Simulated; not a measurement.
# ZrHg: biaxial against axial strain

The task, for ZrHg: strain the cell in the xy plane and along z independently.

Computed with an electronic-structure code (DFT PBEsol, scalar-relativistic, plane waves, PAW, unless a step's input says otherwise).

## Step 1: The structure to begin with

The structure is tetragonal, space group P4/mmm (No. 123). The conventional cell has a = 3.147 Å, b = 3.147 Å, c = 4.170 Å, α = 90.00°, β = 90.00°, γ = 90.00°. Zr (site symmetry 4/mmm) is surrounded by 8 Hg at 3.05 Å and 4 Zr at 3.15 Å. Hg (site symmetry 4/mmm) is surrounded by 8 Zr at 3.05 Å and 4 Hg at 3.15 Å.

As a file:

```cif
data_structure
_symmetry_space_group_name_H-M 'P 1'
_symmetry_Int_Tables_number 1
_cell_length_a 3.1470
_cell_length_b 3.1470
_cell_length_c 4.1700
_cell_angle_alpha 90.000
_cell_angle_beta 90.000
_cell_angle_gamma 90.000
_cell_volume 41.30
loop_
_atom_site_label
_atom_site_type_symbol
_atom_site_fract_x
_atom_site_fract_y
_atom_site_fract_z
_atom_site_occupancy
Zr1 Zr 0.50000 0.50000 0.50000 1
Hg1 Hg 0.00000 0.00000 0.00000 1
```

The cell is taken as given, not relaxed at this level.

## Step 2: Zero of energy

Reference values: F = -17797.2768 eV; pressure -0.66 GPa; largest force 0.000 eV/Å; gap on the mesh none (metal). It was computed beforehand with the settings of the runs below.

## Step 3: The scan: biaxial against axial strain

The cell is strained by p along both x and y and by q along z, with fractional coordinates fixed.

## Step 4: Point p = -0.080, q = -0.080

Input file input.yaml:

```yaml
crystal:
  lattice:
    - [2.89524, 0.0, 0.0]
    - [0.0, 2.89524, 0.0]
    - [0.0, 0.0, 3.8364]
  atoms:
    - { symbol: Zr, position: [0.5, 0.5, 0.5] }
    - { symbol: Hg, position: [0.0, 0.0, 0.0] }
basis:
  ecutwfc: 420
kpoints:
  mp_grid: { grid: [16, 16, 12] }
hamiltonian:
  xc: pbesol
scf:
  occupations: { method: gaussian, width: 0.15 }
output:
  forces: true
  stress: true
  eigenvalues: true
  write_density: true
  write_potential: true
  elf: true
  volumetric_format: npy
```

Launch:

```sh
> dft run input.yaml --threads 1 --pin off --max-ram 2560MiB --backend cpu --events-out ev --progress --plain --runs-dir out
```

The log of the run:

```text
Warning: RAYON_NUM_THREADS=1 ignored (pool sized by the plan → 1); use --threads N
Engine: dft, aarch64-unknown-linux-gnu
Pseudopotentials: kind: paw
Pseudopotential: Zr, paw, valence charge 12, recommended cutoff 420 eV (normal), Zr.paw
Pseudopotential: Hg, paw, valence charge 20, recommended cutoff 420 eV (normal), Hg.paw
Functional definition: PBEsol
  exchange = pbesol_x
  correlation = pbesol_c
Crystal: 2 atoms, lattice volume = 32.158 Å³
Basis set: ecut = 420 eV, 633 PW (Γ), exchange–correlation on 40×40×54 points (8 copies of the dense FFT grid, shifted against one another)
Bands: 20, of which v1, the nominal top of the filled ones, is band 16 counted from 1 (15 counted from 0)
Symmetry: 16 space group operations
Space group: P4/mmm (ITA 123), of the structure as read, at distance tolerance 3.2e-5 Å
k-points: 315 of 3072
Non-local potential: Zr, projectors of the file, l = 0: 3, l = 1: 2, l = 2: 2, l = 3: 2
Non-local potential: Hg, projectors of the file, l = 0: 3, l = 1: 2, l = 2: 2, l = 3: 1
PAW form: soft (Blöchl's): semilocal exchange-correlation on the pseudo side does not see the compensation charge
PAW frozen core: Zr, regenerated for the run's functional, and the local potential with it (the file was generated under x = pbe(κ = 0.804, μ = 0.2195149727645171), c = pbe(β = 0.06672455060314922))
PAW frozen core: Hg, regenerated for the run's functional, and the local potential with it (the file was generated under x = pbe(κ = 0.804, μ = 0.2195149727645171), c = pbe(β = 0.06672455060314922))
PAW one-centre angular grid: Zr, 590 points (default); XC on 64 Gauss nodes
PAW one-centre angular grid: Hg, 590 points (default); XC on 64 Gauss nodes
Initial density: superposition of atomic densities (neutral atoms: chi_scale 0, normalization atom), corrected by the library's trained network
Initial wavefunctions: pseudopotential atomic-orbital guess
Functional: x = pbesol(κ = 0.804, μ = 0.12345679012345678), c = pbesol(β = 0.046)
SCF iter   1: F=—  HF=-17796.167545 eV  |F-HF|=—  |Δ(HF+E_count)|=         —  Δρ=8.19e-3  dr2=1.48e-2  ethr=1.77e-3  ⟨swp⟩=4.1  Hψ=24164  notcnv=0
preconditioner: auto → Kerker (q_TF=auto, 2.726 Å⁻¹)  [metal: Δε(μ)=0.004 eV  Ē_g=15.268 eV  σ=0.150 eV  W_gap=0.02  n_scr=14 (ndim 8)  ℏωp=30.7 eV  f_vac=0.000  D(μ)=1.47/eV (n_scr^D=14)]
SCF iter   2: F=—  HF=-17796.164322 eV  |F-HF|=—  |Δ(HF+E_count)|=   3.22e-3  Δρ=4.02e-3  dr2=3.22e-3  ethr=4.64e-5  ⟨swp⟩=2.1  Hψ=11249  notcnv=0
SCF iter   3: F=—  HF=-17796.163258 eV  |F-HF|=—  |Δ(HF+E_count)|=   1.06e-3  Δρ=7.72e-4  dr2=1.12e-4  ethr=1.01e-5  ⟨swp⟩=2.3  Hψ=9098  notcnv=0
SCF iter   4: F=—  HF=-17796.163246 eV  |F-HF|=—  |Δ(HF+E_count)|=   1.14e-5  Δρ=1.25e-4  dr2=3.28e-6  ethr=3.50e-7  ⟨swp⟩=2.6  Hψ=9648  notcnv=0
SCF iter   5: F=—  HF=-17796.163256 eV  |F-HF|=—  |Δ(HF+E_count)|=   9.47e-6  Δρ=2.24e-5  dr2=1.23e-7  ethr=1.03e-8  ⟨swp⟩=2.7  Hψ=11018  notcnv=0
SCF iter   6: F=-17796.163256 eV  HF=-17796.163256 eV  |F-HF|=1.50e-9  |Δ(HF+E_count)|=   1.31e-8  Δρ=2.89e-6  dr2=3.24e-9  ethr=3.13e-10  ⟨swp⟩=7.4  Hψ=34900  notcnv=0
SCF 1 converged in 6 iterations: F = -17796.163256 eV  dr2 = 3.24e-9
SCF converged after 6 iterations
Free energy (F): -17796.163256 eV
Harris-Foulkes:  -17796.163256 eV  (|F-HF|=1.50e-9)
Internal energy: -17796.146504 eV  (E = F + TS)
E sigma→0 (E₀):  -17796.154880 eV
Entropy (-TS):   -0.016752 eV (-8.376 meV/atom)
Fermi energy:    22.590828 eV
--- Per-component energies (eV) ---
  E_band       = -256.344358
  E_kinetic    = 955.226066
  E_local      = -2550.000162  (includes V_loc(G=0)·N_el)
  E_nonlocal   = 154.437240
  E_hartree    = 1085.107062
  E_xc         = -388.017764
  E_vxc        = -463.568077  (∫ρ·V_xc dr)
  E_paw        = -12699.263371  (= ΣΔE_a)
  E_vpaw       = -522.652747  (= ΣTr[D̂ρ^β])
  E_aug_tail   = 0.000917  (compensation charges beyond the density's cutoff)
  E_ewald      = -4354.130863
  E_core_change = 0.494372  (= ΣΔE_core)
  E_smearing   = -0.016752  (= −TS)
  E_closure    = 0.000000  (closes the sum)
  Σ components = -17796.163256   (vs F -17796.163256, Δ=0.00e0)
--- Forces (eV/Å), atoms counted from 1 ---
  atom   1  Zr     0.00000000     0.00000000     0.00000000
  atom   2  Hg    -0.00000000    -0.00000000     0.00000000
  max |Σ_I F_I| component: 2.15e-29 eV/Å
--- Stress (GPa, compression-positive) ---
       47.088135       0.000000       0.000000
        0.000000      47.088135       0.000000
        0.000000       0.000000      56.409655
  P = ⅓ Tr σ = 50.1953 GPa (501.953 kbar)
--- Band table (eV; the first three rows and the last of 315) ---
  k-point 0: bands = ["-93.7079", "-42.0966", "-42.0523", "-42.0523", "-25.7191", "-4.0306", "-3.2051", "-3.2051", "11.8196", "12.6233", "13.2636", "14.5541", "14.5541", "15.2892", "21.3840", "22.1412", "24.9153", "27.0645", "27.0645", "28.2944"]
  k-point 1: bands = ["-93.7079", "-42.0967", "-42.0523", "-42.0523", "-25.7182", "-4.0458", "-3.2058", "-3.2058", "11.8992", "12.6341", "13.3381", "14.5693", "14.5693", "15.2915", "21.3332", "21.9173", "24.8009", "26.8038", "26.8038", "28.2759"]
  k-point 2: bands = ["-93.7079", "-42.0972", "-42.0522", "-42.0522", "-25.7156", "-4.0868", "-3.2078", "-3.2078", "12.1134", "12.6638", "13.5708", "14.6115", "14.6115", "15.2977", "21.1967", "21.2656", "24.5655", "26.2270", "26.2270", "28.2258"]
  k-point 314: bands = ["-93.7031", "-42.1230", "-42.1230", "-42.0846", "-25.3948", "-4.3629", "-4.3629", "-3.8391", "13.2460", "13.9111", "13.9111", "15.0212", "16.2494", "18.5576", "19.3824", "19.3824", "23.4491", "26.1817", "30.4293", "31.3249"]
```

It took 15 s on 1 thread of Arm Neoverse V1, shared host; peak memory 0.43 GiB.

Density in a lattice plane of the grid's cell (edges 2.90 and 3.84 Å, at 0.000 of the third edge), which holds Hg.

Ten even steps from '0' (0.19 e/Å³) to '9' (17.47 e/Å³):
```
886421000000012468
654310000000001345
332100000000000123
111000000000000011
000000000000000000
000000000000000000
000000000000000000
000000000000000000
000000000000000000
000000000000000000
000000000000000000
000000000000000000
000000000000000000
000000000000000000
000000000000000000
111000000000000011
332100000000000123
654310000000001345
886421000000012468
997421000000012479
```
Columns run along the first of these edges and rows up along the second, over one cell in 18 and 20 even steps from the bottom left corner. Atoms in the plane (fractional): Hg at (0.00, 0.00).

ELF in the same plane.

Values, 12 rows by 10 columns:
```
0.64 0.56 0.47 0.37 0.27 0.26 0.27 0.37 0.47 0.56
0.49 0.45 0.39 0.33 0.31 0.31 0.31 0.33 0.39 0.45
0.35 0.34 0.33 0.35 0.35 0.33 0.35 0.35 0.33 0.34
0.35 0.36 0.38 0.35 0.31 0.30 0.31 0.35 0.38 0.36
0.42 0.40 0.34 0.28 0.25 0.25 0.25 0.28 0.34 0.40
0.43 0.39 0.30 0.24 0.23 0.24 0.23 0.24 0.30 0.39
0.42 0.40 0.34 0.28 0.25 0.25 0.25 0.28 0.34 0.40
0.35 0.36 0.38 0.35 0.31 0.30 0.31 0.35 0.38 0.36
0.35 0.34 0.33 0.35 0.35 0.33 0.35 0.35 0.33 0.34
0.49 0.45 0.39 0.33 0.31 0.31 0.31 0.33 0.39 0.45
0.64 0.56 0.47 0.37 0.27 0.26 0.27 0.37 0.47 0.56
0.78 0.65 0.51 0.40 0.27 0.24 0.27 0.40 0.51 0.65
```
Columns run along the first of these edges and rows up along the second, over one cell in 10 and 12 even steps from the bottom left corner. Atoms in the plane (fractional): Hg at (0.00, 0.00).

Both are smooth fields of the valence electrons: close to the nuclei they are not physical.

## Step 5: p = -0.080, q = 0.000

Changes to input.yaml since step 4:

```diff
@@ -4,3 +4,3 @@
     - [0.0, 2.89524, 0.0]
-    - [0.0, 0.0, 3.8364]
+    - [0.0, 0.0, 4.17]
   atoms:
@@ -20,5 +20 @@
   eigenvalues: true
-  write_density: true
-  write_potential: true
-  elf: true
-  volumetric_format: npy
```

Launch:

```sh
> dft run input.yaml --threads 1 --pin off --max-ram 2560MiB --backend cpu --events-out ev --progress --plain --runs-dir out
```

The log of the run, cut to the lines that bear on the results:

```text
[...]
SCF converged after 6 iterations
Free energy (F): -17796.853944 eV
[...]
E sigma→0 (E₀):  -17796.844879 eV
Entropy (-TS):   -0.018128 eV (-9.064 meV/atom)
Fermi energy:    20.555820 eV
[...]
--- Forces (eV/Å), atoms counted from 1 ---
  atom   1  Zr     0.00000000     0.00000000     0.00000000
  atom   2  Hg    -0.00000000     0.00000000     0.00000000
[...]
--- Stress (GPa, compression-positive) ---
       26.431773       0.000000       0.000000
        0.000000      26.431773       0.000000
        0.000000       0.000000      24.718891
  P = ⅓ Tr σ = 25.8608 GPa (258.608 kbar)
--- Band table (eV; the first three rows and the last of 315) ---
  k-point 0: bands = ["-95.4969", "-43.8721", "-43.8263", "-43.8263", "-27.9405", "-6.2303", "-5.3741", "-5.3741", "10.2115", "11.0333", "11.7549", "12.9340", "12.9340", "13.6328", "19.1991", "19.5971", "21.5960", "24.7170", "24.7170", "26.2125"]
[...]
```

It took 14 s on 1 thread of Arm Neoverse V1, shared host; peak memory 0.46 GiB.

## Step 6: p = -0.080, q = 0.080

Changes to input.yaml since step 5:

```diff
@@ -4,3 +4,3 @@
     - [0.0, 2.89524, 0.0]
-    - [0.0, 0.0, 4.17]
+    - [0.0, 0.0, 4.5036]
   atoms:
```

Launch:

```sh
> dft run input.yaml --threads 1 --pin off --max-ram 2560MiB --backend cpu --events-out ev --progress --plain --runs-dir out
```

The log of the run, cut to the lines that bear on the results:

```text
[...]
SCF converged after 6 iterations
Free energy (F): -17797.093249 eV
[...]
E sigma→0 (E₀):  -17797.084404 eV
Entropy (-TS):   -0.017690 eV (-8.845 meV/atom)
Fermi energy:    18.717223 eV
[...]
--- Forces (eV/Å), atoms counted from 1 ---
  atom   1  Zr     0.00000000     0.00000000     0.00000000
  atom   2  Hg    -0.00000000     0.00000000     0.00000000
[...]
--- Stress (GPa, compression-positive) ---
       13.587652       0.000000       0.000000
        0.000000      13.587652       0.000000
        0.000000       0.000000       4.395465
  P = ⅓ Tr σ = 10.5236 GPa (105.236 kbar)
--- Band table (eV; the first three rows and the last of 315) ---
  k-point 0: bands = ["-96.9960", "-45.3619", "-45.3207", "-45.3207", "-29.8855", "-8.1184", "-7.2932", "-7.2932", "8.8918", "9.6459", "10.4277", "11.5670", "11.5670", "12.2054", "17.3118", "17.3603", "18.9119", "22.7302", "22.7302", "24.3727"]
[...]
```

It took 14 s on 1 thread of Arm Neoverse V1, shared host; peak memory 0.47 GiB.

## Step 7: p = 0.000, q = -0.080

Changes to input.yaml since step 6:

```diff
@@ -2,5 +2,5 @@
   lattice:
-    - [2.89524, 0.0, 0.0]
-    - [0.0, 2.89524, 0.0]
-    - [0.0, 0.0, 4.5036]
+    - [3.147, 0.0, 0.0]
+    - [0.0, 3.147, 0.0]
+    - [0.0, 0.0, 3.8364]
   atoms:
```

Launch:

```sh
> dft run input.yaml --threads 1 --pin off --max-ram 2560MiB --backend cpu --events-out ev --progress --plain --runs-dir out
```

The log of the run, cut to the lines that bear on the results:

```text
[...]
SCF converged after 6 iterations
Free energy (F): -17797.121766 eV
[...]
E sigma→0 (E₀):  -17797.109796 eV
Entropy (-TS):   -0.023941 eV (-11.971 meV/atom)
Fermi energy:    18.567308 eV
[...]
--- Forces (eV/Å), atoms counted from 1 ---
  atom   1  Zr     0.00000000    -0.00000000    -0.00000000
  atom   2  Hg     0.00000000     0.00000000     0.00000000
[...]
--- Stress (GPa, compression-positive) ---
       10.563025       0.000000       0.000000
        0.000000      10.563025       0.000000
        0.000000       0.000000      15.757337
  P = ⅓ Tr σ = 12.2945 GPa (122.945 kbar)
--- Band table (eV; the first three rows and the last of 315) ---
  k-point 0: bands = ["-97.1064", "-45.4701", "-45.4559", "-45.4559", "-30.0822", "-8.2450", "-7.8389", "-7.8389", "9.2176", "9.9207", "10.1779", "11.1471", "11.1471", "11.5644", "17.9078", "18.3885", "21.4004", "22.1894", "22.1894", "22.9373"]
[...]
```

Run time: 15 s. Hardware: 1 thread of Arm Neoverse V1, shared host; peak memory 0.47 GiB.

## Step 8: Point p = 0.000, q = 0.080

Changes to input.yaml since step 7:

```diff
@@ -4,3 +4,3 @@
     - [0.0, 3.147, 0.0]
-    - [0.0, 0.0, 3.8364]
+    - [0.0, 0.0, 4.5036]
   atoms:
```

Launch:

```sh
> dft run input.yaml --threads 1 --pin off --max-ram 2560MiB --backend cpu --events-out ev --progress --plain --runs-dir out
```

The log of the run, cut to the lines that bear on the results:

```text
[...]
SCF converged after 6 iterations
Free energy (F): -17797.162805 eV
[...]
E sigma→0 (E₀):  -17797.150174 eV
Entropy (-TS):   -0.025263 eV (-12.631 meV/atom)
Fermi energy:    15.294081 eV
[...]
--- Forces (eV/Å), atoms counted from 1 ---
  atom   1  Zr     0.00000000    -0.00000000     0.00000000
  atom   2  Hg     0.00000000     0.00000000     0.00000000
[...]
--- Stress (GPa, compression-positive) ---
       -7.236295       0.000000       0.000000
        0.000000      -7.236295       0.000000
        0.000000       0.000000     -10.393801
  P = ⅓ Tr σ = -8.2888 GPa (-82.888 kbar)
--- Band table (eV; the first three rows and the last of 315) ---
  k-point 0: bands = ["-99.9558", "-48.3136", "-48.2956", "-48.2956", "-33.7022", "-11.8693", "-11.3722", "-11.3722", "6.7762", "7.3172", "7.7300", "8.4777", "8.4777", "8.8876", "14.4044", "14.4066", "16.0824", "18.4318", "18.4318", "19.5571"]
[...]
```

It took 17 s on 1 thread of Arm Neoverse V1, shared host; peak memory 0.49 GiB.

## Step 9: p = 0.080, q = -0.080

Changes to input.yaml since step 8:

```diff
@@ -2,5 +2,5 @@
   lattice:
-    - [3.147, 0.0, 0.0]
-    - [0.0, 3.147, 0.0]
-    - [0.0, 0.0, 4.5036]
+    - [3.39876, 0.0, 0.0]
+    - [0.0, 3.39876, 0.0]
+    - [0.0, 0.0, 3.8364]
   atoms:
```

Launch:

```sh
> dft run input.yaml --threads 1 --pin off --max-ram 2560MiB --backend cpu --events-out ev --progress --plain --runs-dir out
```

The log of the run, cut to the lines that bear on the results:

```text
[...]
SCF converged after 6 iterations
Free energy (F): -17797.142931 eV
[...]
E sigma→0 (E₀):  -17797.132623 eV
Entropy (-TS):   -0.020615 eV (-10.307 meV/atom)
Fermi energy:    15.462379 eV
[...]
--- Forces (eV/Å), atoms counted from 1 ---
  atom   1  Zr     0.00000000     0.00000000     0.00000000
  atom   2  Hg     0.00000000    -0.00000000     0.00000000
[...]
--- Stress (GPa, compression-positive) ---
       -7.083941       0.000000       0.000000
        0.000000      -7.083941       0.000000
        0.000000       0.000000      -5.486022
  P = ⅓ Tr σ = -6.5513 GPa (-65.513 kbar)
--- Band table (eV; the first three rows and the last of 315) ---
  k-point 0: bands = ["-99.8220", "-48.1787", "-48.1719", "-48.1719", "-33.6764", "-11.7248", "-11.5342", "-11.5342", "7.0933", "7.6604", "7.7671", "8.4584", "8.4584", "8.6656", "15.0472", "15.3145", "18.3519", "18.3519", "18.7648", "18.7958"]
[...]
```

Run time: 12 s. Hardware: 1 thread of Arm Neoverse V1, shared host; peak memory 0.49 GiB.

## Step 10: p = 0.080, q = 0.000

Changes to input.yaml since step 9:

```diff
@@ -4,3 +4,3 @@
     - [0.0, 3.39876, 0.0]
-    - [0.0, 0.0, 3.8364]
+    - [0.0, 0.0, 4.17]
   atoms:
```

Launch:

```sh
> dft run input.yaml --threads 1 --pin off --max-ram 2560MiB --backend cpu --events-out ev --progress --plain --runs-dir out
```

The log of the run, cut to the lines that bear on the results:

```text
[...]
SCF converged after 6 iterations
Free energy (F): -17796.932826 eV
[...]
E sigma→0 (E₀):  -17796.919263 eV
Entropy (-TS):   -0.027126 eV (-13.563 meV/atom)
Fermi energy:    13.914210 eV
[...]
--- Forces (eV/Å), atoms counted from 1 ---
  atom   1  Zr    -0.00000000    -0.00000000     0.00000000
  atom   2  Hg     0.00000000     0.00000000     0.00000000
[...]
--- Stress (GPa, compression-positive) ---
      -13.117357       0.000000       0.000000
        0.000000     -13.117357       0.000000
        0.000000       0.000000     -11.674393
  P = ⅓ Tr σ = -12.6364 GPa (-126.364 kbar)
--- Band table (eV; the first three rows and the last of 315) ---
  k-point 0: bands = ["-101.1599", "-49.5155", "-49.5081", "-49.5081", "-35.3871", "-13.4654", "-13.2005", "-13.2005", "5.9924", "6.4336", "6.6091", "7.1622", "7.1622", "7.4146", "13.4038", "13.6097", "16.1121", "16.5476", "16.5476", "17.1690"]
[...]
```

It took 17 s on 1 thread of Arm Neoverse V1, shared host; peak memory 0.51 GiB.

## Step 11: Point p = 0.080, q = 0.080

Changes to input.yaml since step 10:

```diff
@@ -4,3 +4,3 @@
     - [0.0, 3.39876, 0.0]
-    - [0.0, 0.0, 4.17]
+    - [0.0, 0.0, 4.5036]
   atoms:
```

Launch:

```sh
> dft run input.yaml --threads 1 --pin off --max-ram 2560MiB --backend cpu --events-out ev --progress --plain --runs-dir out
```

The log of the run, cut to the lines that bear on the results:

```text
Warning: RAYON_NUM_THREADS=1 ignored (pool sized by the plan → 1); use --threads N
[...]
[... 4 set-up lines as earlier in the session ...]
[...]
Crystal: 2 atoms, lattice volume = 52.024 Å³
[...]
--- Stress (GPa, compression-positive) ---
      -15.732217       0.000000       0.000000
        0.000000     -15.732217       0.000000
        0.000000       0.000000     -16.011261
  P = ⅓ Tr σ = -15.8252 GPa (-158.252 kbar)
--- Band table (eV; the first three rows and the last of 315) ---
  k-point 0: bands = ["-102.3009", "-50.6579", "-50.6510", "-50.6510", "-36.8408", "-14.9377", "-14.6209", "-14.6209", "5.0609", "5.3561", "5.5947", "6.0653", "6.0653", "6.3203", "12.0163", "12.0375", "13.9573", "15.0447", "15.0447", "15.8137"]
[...]
```

Wall time 14 s (1 thread of Arm Neoverse V1, shared host); peak memory 0.52 GiB.

(Continued in part 2 of 3.)
